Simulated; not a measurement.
# C9H21B: one molecule under many settings, part 2 of 2

Gaussian basis; the settings change from run to run.

### 7 wB97X-V/cc-pVTZ

Options: coordinates scaled by 0.92.

Input file in.yaml:

```yaml
crystal:
  periodic: [false, false, false]
  atoms:
    - {symbol: C, position_ang: [1.154346, -0.475594, 1.990639]}
    - {symbol: C, position_ang: [1.002407, 0.456146, 0.945842]}
    - {symbol: C, position_ang: [0.644871, 1.716769, 1.461991]}
    - {symbol: B, position_ang: [-0.002718, -0.002759, 0.000843]}
    - {symbol: C, position_ang: [-1.371771, -0.216045, 0.441573]}
    - {symbol: C, position_ang: [-2.244159, 0.641058, -0.256995]}
    - {symbol: C, position_ang: [-1.746296, -1.559475, 0.248023]}
    - {symbol: C, position_ang: [0.360436, -0.245940, -1.385908]}
    - {symbol: C, position_ang: [0.836448, 0.937313, -1.982649]}
    - {symbol: C, position_ang: [1.335262, -1.259437, -1.462282]}
    - {symbol: H, position_ang: [1.453437, -1.374894, 1.652782]}
    - {symbol: H, position_ang: [0.291377, -0.609528, 2.490731]}
    - {symbol: H, position_ang: [1.841403, -0.158562, 2.655466]}
    - {symbol: H, position_ang: [1.897782, 0.554553, 0.490623]}
    - {symbol: H, position_ang: [1.330043, 2.038501, 2.126497]}
    - {symbol: H, position_ang: [-0.241261, 1.680051, 1.937625]}
    - {symbol: H, position_ang: [0.574372, 2.413425, 0.739466]}
    - {symbol: H, position_ang: [-1.463464, -0.010716, 1.425464]}
    - {symbol: H, position_ang: [-2.026029, 1.610565, -0.099446]}
    - {symbol: H, position_ang: [-3.197586, 0.494524, 0.032907]}
    - {symbol: H, position_ang: [-2.202624, 0.476449, -1.248953]}
    - {symbol: H, position_ang: [-2.698794, -1.710869, 0.538509]}
    - {symbol: H, position_ang: [-1.682273, -1.821573, -0.721513]}
    - {symbol: H, position_ang: [-1.166084, -2.191575, 0.773511]}
    - {symbol: H, position_ang: [-0.442963, -0.553488, -1.913679]}
    - {symbol: H, position_ang: [1.100445, 0.773643, -2.940813]}
    - {symbol: H, position_ang: [0.142279, 1.665643, -1.980785]}
    - {symbol: H, position_ang: [1.648297, 1.288753, -1.502921]}
    - {symbol: H, position_ang: [2.168692, -1.004717, -0.958990]}
    - {symbol: H, position_ang: [1.601203, -1.428509, -2.418963]}
    - {symbol: H, position_ang: [1.003929, -2.130243, -1.082457]}
basis:
  gaussian: {orbitals: cc-pVTZ}
hamiltonian: {xc: {name: wB97X-V}}
```

Run with:

```
> dft run in.yaml --threads 4 --pin off --events-out ev --progress --plain --max-ram 66560MiB --backend cuda --devices 0, --max-vram 37GiB
```

What it wrote (excerpt; [...] marks lines left out):

```text
Functional definition: wB97X-V
  name "wB97X-V"
  cite "Mardirossian & Head-Gordon, Phys. Chem. Chem. Phys. 16, 9904 (2014) doi:10.1039/C3CP54374A"
  cite "Becke, J. Chem. Phys. 107, 8554 (1997) doi:10.1063/1.475007"
  cite "Vydrov & Van Voorhis, J. Chem. Phys. 133, 244103 (2010) doi:10.1063/1.3521275"
[...]
      + integral(e_c_pw_opposite_spin*poly(b97_u_opposite, cos0, cos1)) + vv10(b, c)
2948 factors; their error is unknown
805 factors; integrals over basis functions are off by at most 4.6e-6 eV
[...]
mean field -10347.71515893 eV, -380.2715181575 hartree, gradient 6.4e-5 eV, S^2 0.000000; 0 other end points of the search recorded, 0 dependent functions left out
reference -10347.71515628 eV, -380.2715180601 hartree; 40, 40 occupied and 554, 554 virtual orbitals, 2948 factors
Total energy: -10347.71515628 eV, -380.2715180601 hartree
```

Run time: 6 s. Hardware: 1 × H100 (card shared with other runs) with 4 threads of AMD EPYC 7R13, shared host.

### 8 rPW86-PBE/def2-mTZVPP

Options: the search for lower states set to full.

Input file in.yaml:

```yaml
crystal:
  periodic: [false, false, false]
  atoms:
    - {symbol: C, position_ang: [1.254724, -0.516950, 2.163738]}
    - {symbol: C, position_ang: [1.089573, 0.495811, 1.028089]}
    - {symbol: C, position_ang: [0.700946, 1.866054, 1.589121]}
    - {symbol: B, position_ang: [-0.002954, -0.002999, 0.000916]}
    - {symbol: C, position_ang: [-1.491055, -0.234832, 0.479971]}
    - {symbol: C, position_ang: [-2.439304, 0.696802, -0.279343]}
    - {symbol: C, position_ang: [-1.898148, -1.695082, 0.269590]}
    - {symbol: C, position_ang: [0.391779, -0.267326, -1.506422]}
    - {symbol: C, position_ang: [0.909182, 1.018818, -2.155053]}
    - {symbol: C, position_ang: [1.451372, -1.368953, -1.589437]}
    - {symbol: H, position_ang: [1.579823, -1.494450, 1.796503]}
    - {symbol: H, position_ang: [0.316714, -0.662531, 2.707316]}
    - {symbol: H, position_ang: [2.001525, -0.172350, 2.886376]}
    - {symbol: H, position_ang: [2.062806, 0.602775, 0.533286]}
    - {symbol: H, position_ang: [1.445699, 2.215762, 2.311409]}
    - {symbol: H, position_ang: [-0.262240, 1.826142, 2.106114]}
    - {symbol: H, position_ang: [0.624317, 2.623288, 0.803768]}
    - {symbol: H, position_ang: [-1.590722, -0.011648, 1.549417]}
    - {symbol: H, position_ang: [-2.202205, 1.750614, -0.108093]}
    - {symbol: H, position_ang: [-3.475637, 0.537526, 0.035769]}
    - {symbol: H, position_ang: [-2.394156, 0.517879, -1.357558]}
    - {symbol: H, position_ang: [-2.933472, -1.859640, 0.585336]}
    - {symbol: H, position_ang: [-1.828558, -1.979970, -0.784254]}
    - {symbol: H, position_ang: [-1.267482, -2.382147, 0.840773]}
    - {symbol: H, position_ang: [-0.481481, -0.601618, -2.080086]}
    - {symbol: H, position_ang: [1.196136, 0.840916, -3.196536]}
    - {symbol: H, position_ang: [0.154651, 1.810481, -2.153027]}
    - {symbol: H, position_ang: [1.791627, 1.400819, -1.633610]}
    - {symbol: H, position_ang: [2.357274, -1.092084, -1.042381]}
    - {symbol: H, position_ang: [1.740438, -1.552727, -2.629308]}
    - {symbol: H, position_ang: [1.091227, -2.315482, -1.176584]}
basis:
  gaussian: {orbitals: def2-mTZVPP}
hamiltonian: {xc: {name: rPW86-PBE}}
scf: {lower_state_search: full}
output: {forces: true}
```

Launched as before.

What it wrote (excerpt; [...] marks lines left out):

```text
Functional definition: rPW86-PBE
  name "rPW86-PBE"
  cite "Murray, Lee & Langreth, J. Chem. Theory Comput. 5, 2754 (2009) doi:10.1021/ct900365q"
  cite "Perdew, Burke & Ernzerhof, Phys. Rev. Lett. 77, 3865 (1996) doi:10.1103/PhysRevLett.77.3865"
  parent pbe
[...]
3048 factors; their error is unknown
[...]
mean field -10380.54692557 eV, -381.4780633273 hartree, gradient 9.8e-6 eV, S^2 0.000000; 0 other end points of the search recorded, 0 dependent functions left out
[...]
reference -10380.54707135 eV, -381.4780686846 hartree; 40, 40 occupied and 255, 255 virtual orbitals, 3048 factors
Total energy: -10380.54707135 eV, -381.4780686846 hartree
Atom 0 at     1.254724    -0.516950     2.163738 Å, force     0.070530    -0.174052     0.197514 eV/Å
Atom 1 at     1.089573     0.495811     1.028089 Å, force     0.010014    -0.056780    -0.244543 eV/Å
[...]
Atom 21 at    -2.933472    -1.859640     0.585336 Å, force    -0.166909    -0.049165     0.051727 eV/Å
Atom 22 at    -1.828558    -1.979970    -0.784254 Å, force    -0.001642    -0.068286    -0.162838 eV/Å
Atom 23 at    -1.267482    -2.382147     0.840773 Å, force     0.083838    -0.130905     0.089981 eV/Å
Atom 24 at    -0.481481    -0.601618    -2.080086 Å, force    -0.129237    -0.057729    -0.120070 eV/Å
Atom 25 at     1.196136     0.840916    -3.196536 Å, force     0.047756    -0.007532    -0.174910 eV/Å
Atom 26 at     0.154651     1.810481    -2.153027 Å, force    -0.108614     0.141898    -0.019253 eV/Å
Atom 27 at     1.791627     1.400819    -1.633610 Å, force     0.145099     0.078346     0.065169 eV/Å
Atom 28 at     2.357274    -1.092084    -1.042381 Å, force     0.157393     0.024216     0.077929 eV/Å
Atom 29 at     1.740438    -1.552727    -2.629308 Å, force     0.057187    -0.049221    -0.165108 eV/Å
Atom 30 at     1.091227    -2.315482    -1.176584 Å, force    -0.038308    -0.167283     0.053848 eV/Å
Dipole moment:     0.000001     0.000344    -0.000046 e Å
```

Run time: 8 s. Hardware: 1 × H100 (card shared with other runs) with 4 threads of AMD EPYC 7R13, shared host.

Largest force 0.273 eV/Å, dipole 0.00 D.

### 9 r2SCAN50/def2-mTZVPP

Set apart from the defaults: multiplicity 3, a point charge of 2.00 e beside it, D3(BJ) with three-body dispersion.

Changes to in.yaml since step 8:

```diff
@@ -35,5 +35,4 @@
 basis:
-  gaussian: {orbitals: def2-mTZVPP}
-hamiltonian: {xc: {name: rPW86-PBE}}
-scf: {lower_state_search: full}
-output: {forces: true}
+  gaussian: {orbitals: def2-mTZVPP, point_charges: [{charge: 2.00, position_ang: [7.209, 0.941, 0.186]}]}
+magnetization: {spin_polarized: true, initial_magnetization: 2}
+hamiltonian: {xc: {name: r2SCAN50}, dispersion: d3bjatm}
```

The command is unchanged.

What it wrote (excerpt; [...] marks lines left out):

```text
Functional definition: r2SCAN50
  name "r2SCAN50"
  cite "Bursch, Neugebauer, Ehlert & Grimme, J. Chem. Phys. 156, 134105 (2022) doi:10.1063/5.0086040"
  cite "Furness, Kaplan, Ning, Perdew & Sun, J. Phys. Chem. Lett. 11, 8208 (2020) doi:10.1021/acs.jpclett.0c02405"
  cite "Furness, Kaplan, Ning, Perdew & Sun, J. Phys. Chem. Lett. 11, 9248 (2020) doi:10.1021/acs.jpclett.0c03077"
  parent r2scan
[...]
3457 factors; their error is unknown
[...]
mean field -10343.42808369 eV, -380.1139710483 hartree, gradient 1.2e-5 eV, S^2 2.009600; 2 other end points of the search recorded, 0 dependent functions left out
reference -10343.42809328 eV, -380.1139714007 hartree; 41, 39 occupied and 254, 256 virtual orbitals, 3457 factors
Total energy: -10343.76361105 eV, -380.1263014515 hartree
```

Wall time 15 s (1 × H100 (card shared with other runs) with 4 threads of AMD EPYC 7R13, shared host).

⟨S²⟩ 2.010.

### 10 wB97/def2-SVPD

Options: a grid of angular degree 47.

Changes to in.yaml since step 9:

```diff
@@ -35,4 +35,4 @@
 basis:
-  gaussian: {orbitals: def2-mTZVPP, point_charges: [{charge: 2.00, position_ang: [7.209, 0.941, 0.186]}]}
-magnetization: {spin_polarized: true, initial_magnetization: 2}
-hamiltonian: {xc: {name: r2SCAN50}, dispersion: d3bjatm}
+  gaussian: {orbitals: def2-SVPD, final_grid: {core_spheres: 20, valence_spheres: 16, degree: 47}}
+hamiltonian: {xc: {name: wB97}}
+output: {forces: true}
```

The command is unchanged.

What it wrote (excerpt; [...] marks lines left out):

```text
Functional definition: wB97
  name "wB97"
  cite "Chai & Head-Gordon, J. Chem. Phys. 128, 084106 (2008) doi:10.1063/1.2834918"
  cite "Becke, J. Chem. Phys. 107, 8554 (1997) doi:10.1063/1.475007"
[...]
  # The coefficients of nought are those of the uniform gas.
[...]
      + integral(e_c_pw_opposite_spin*poly(b97_u_opposite, 1, cos1, cos2, cos3, cos4))
3024 factors; their error is unknown
1505 factors; integrals over basis functions are off by at most 3.5e-6 eV
[...]
mean field -10344.33231494 eV, -380.1472009339 hartree, gradient 1.6e-5 eV, S^2 0.000000; 0 other end points of the search recorded, 0 dependent functions left out
[...]
reference -10344.33229827 eV, -380.1472003210 hartree; 40, 40 occupied and 328, 328 virtual orbitals, 3024 factors
Total energy: -10344.33229827 eV, -380.1472003210 hartree
[...]
Atom 21 at    -2.933472    -1.859640     0.585336 Å, force    -0.239998    -0.049151     0.075333 eV/Å
Atom 22 at    -1.828558    -1.979970    -0.784254 Å, force     0.013118    -0.070850    -0.293526 eV/Å
Atom 23 at    -1.267482    -2.382147     0.840773 Å, force     0.171698    -0.196692     0.162452 eV/Å
Atom 24 at    -0.481481    -0.601618    -2.080086 Å, force    -0.222546    -0.080519    -0.127500 eV/Å
Atom 25 at     1.196136     0.840916    -3.196536 Å, force     0.066028    -0.031141    -0.245555 eV/Å
Atom 26 at     0.154651     1.810481    -2.153027 Å, force    -0.210648     0.224366    -0.005941 eV/Å
Atom 27 at     1.791627     1.400819    -1.633610 Å, force     0.248616     0.096515     0.144155 eV/Å
Atom 28 at     2.357274    -1.092084    -1.042381 Å, force     0.251275     0.085640     0.146907 eV/Å
Atom 29 at     1.740438    -1.552727    -2.629308 Å, force     0.071050    -0.053069    -0.240281 eV/Å
Atom 30 at     1.091227    -2.315482    -1.176584 Å, force    -0.098579    -0.270080     0.111398 eV/Å
Dipole moment:     0.000052     0.000205    -0.000038 e Å
```

Wall time 8.5 s (1 × H100 (card shared with other runs) with 4 threads of AMD EPYC 7R13, shared host).

Largest force 0.309 eV/Å, dipole 0.00 D.

### 11 The runs in one table

```csv
level,charge,multiplicity,geometry,functions,energy (eV),time
wPBEh/def2-TZVP,1,2,relaxed,436,-10335.141,41 s
wPBEh/def2-mTZVPP,0,1,relaxed,295,-10343.832,5.5 s
B3LYP5/def2-mTZVP,0,1,shaken,253,-10347.250,11 s
r2SCAN0/def2-SVP,1,2,shaken,245,-10308.343,22 s
wB97X/cc-pVTZ,0,1,scaled,594,-10325.752,8.5 s
wB97X-V/cc-pVTZ,0,1,scaled,594,-10347.715,6 s
rPW86-PBE/def2-mTZVPP,0,1,relaxed,295,-10380.547,8 s
r2SCAN50/def2-mTZVPP,0,3,"relaxed, point charge",295,-10343.764,15 s
wB97/def2-SVPD,0,1,relaxed,368,-10344.332,8.5 s
```

### 12 Results

The summary covers parts 1 to 2.

```
                                         quantity                     value
                                             runs                         9
                                         quickest  wPBEh/def2-mTZVPP, 5.5 s
                                          slowest     wPBEh/def2-TZVP, 41 s
spread of total energies, same state and geometry                   36.7 eV
                  dipole, same state and geometry            0.00 to 0.00 D
```

What this shows: wPBEh/def2-TZVP took 7 times as long as wPBEh/def2-mTZVPP. The jobs differ in tasks and options as well as level. The totals spread over 37 eV; they can't be compared across methods or bases. At the PBE0-D4/def2-TZVP geometry and in the same state, runs without warnings or point charges leave forces up to 0.31 eV/Å (wB97/def2-SVPD), against 4.7 eV/Å where the atoms were moved.
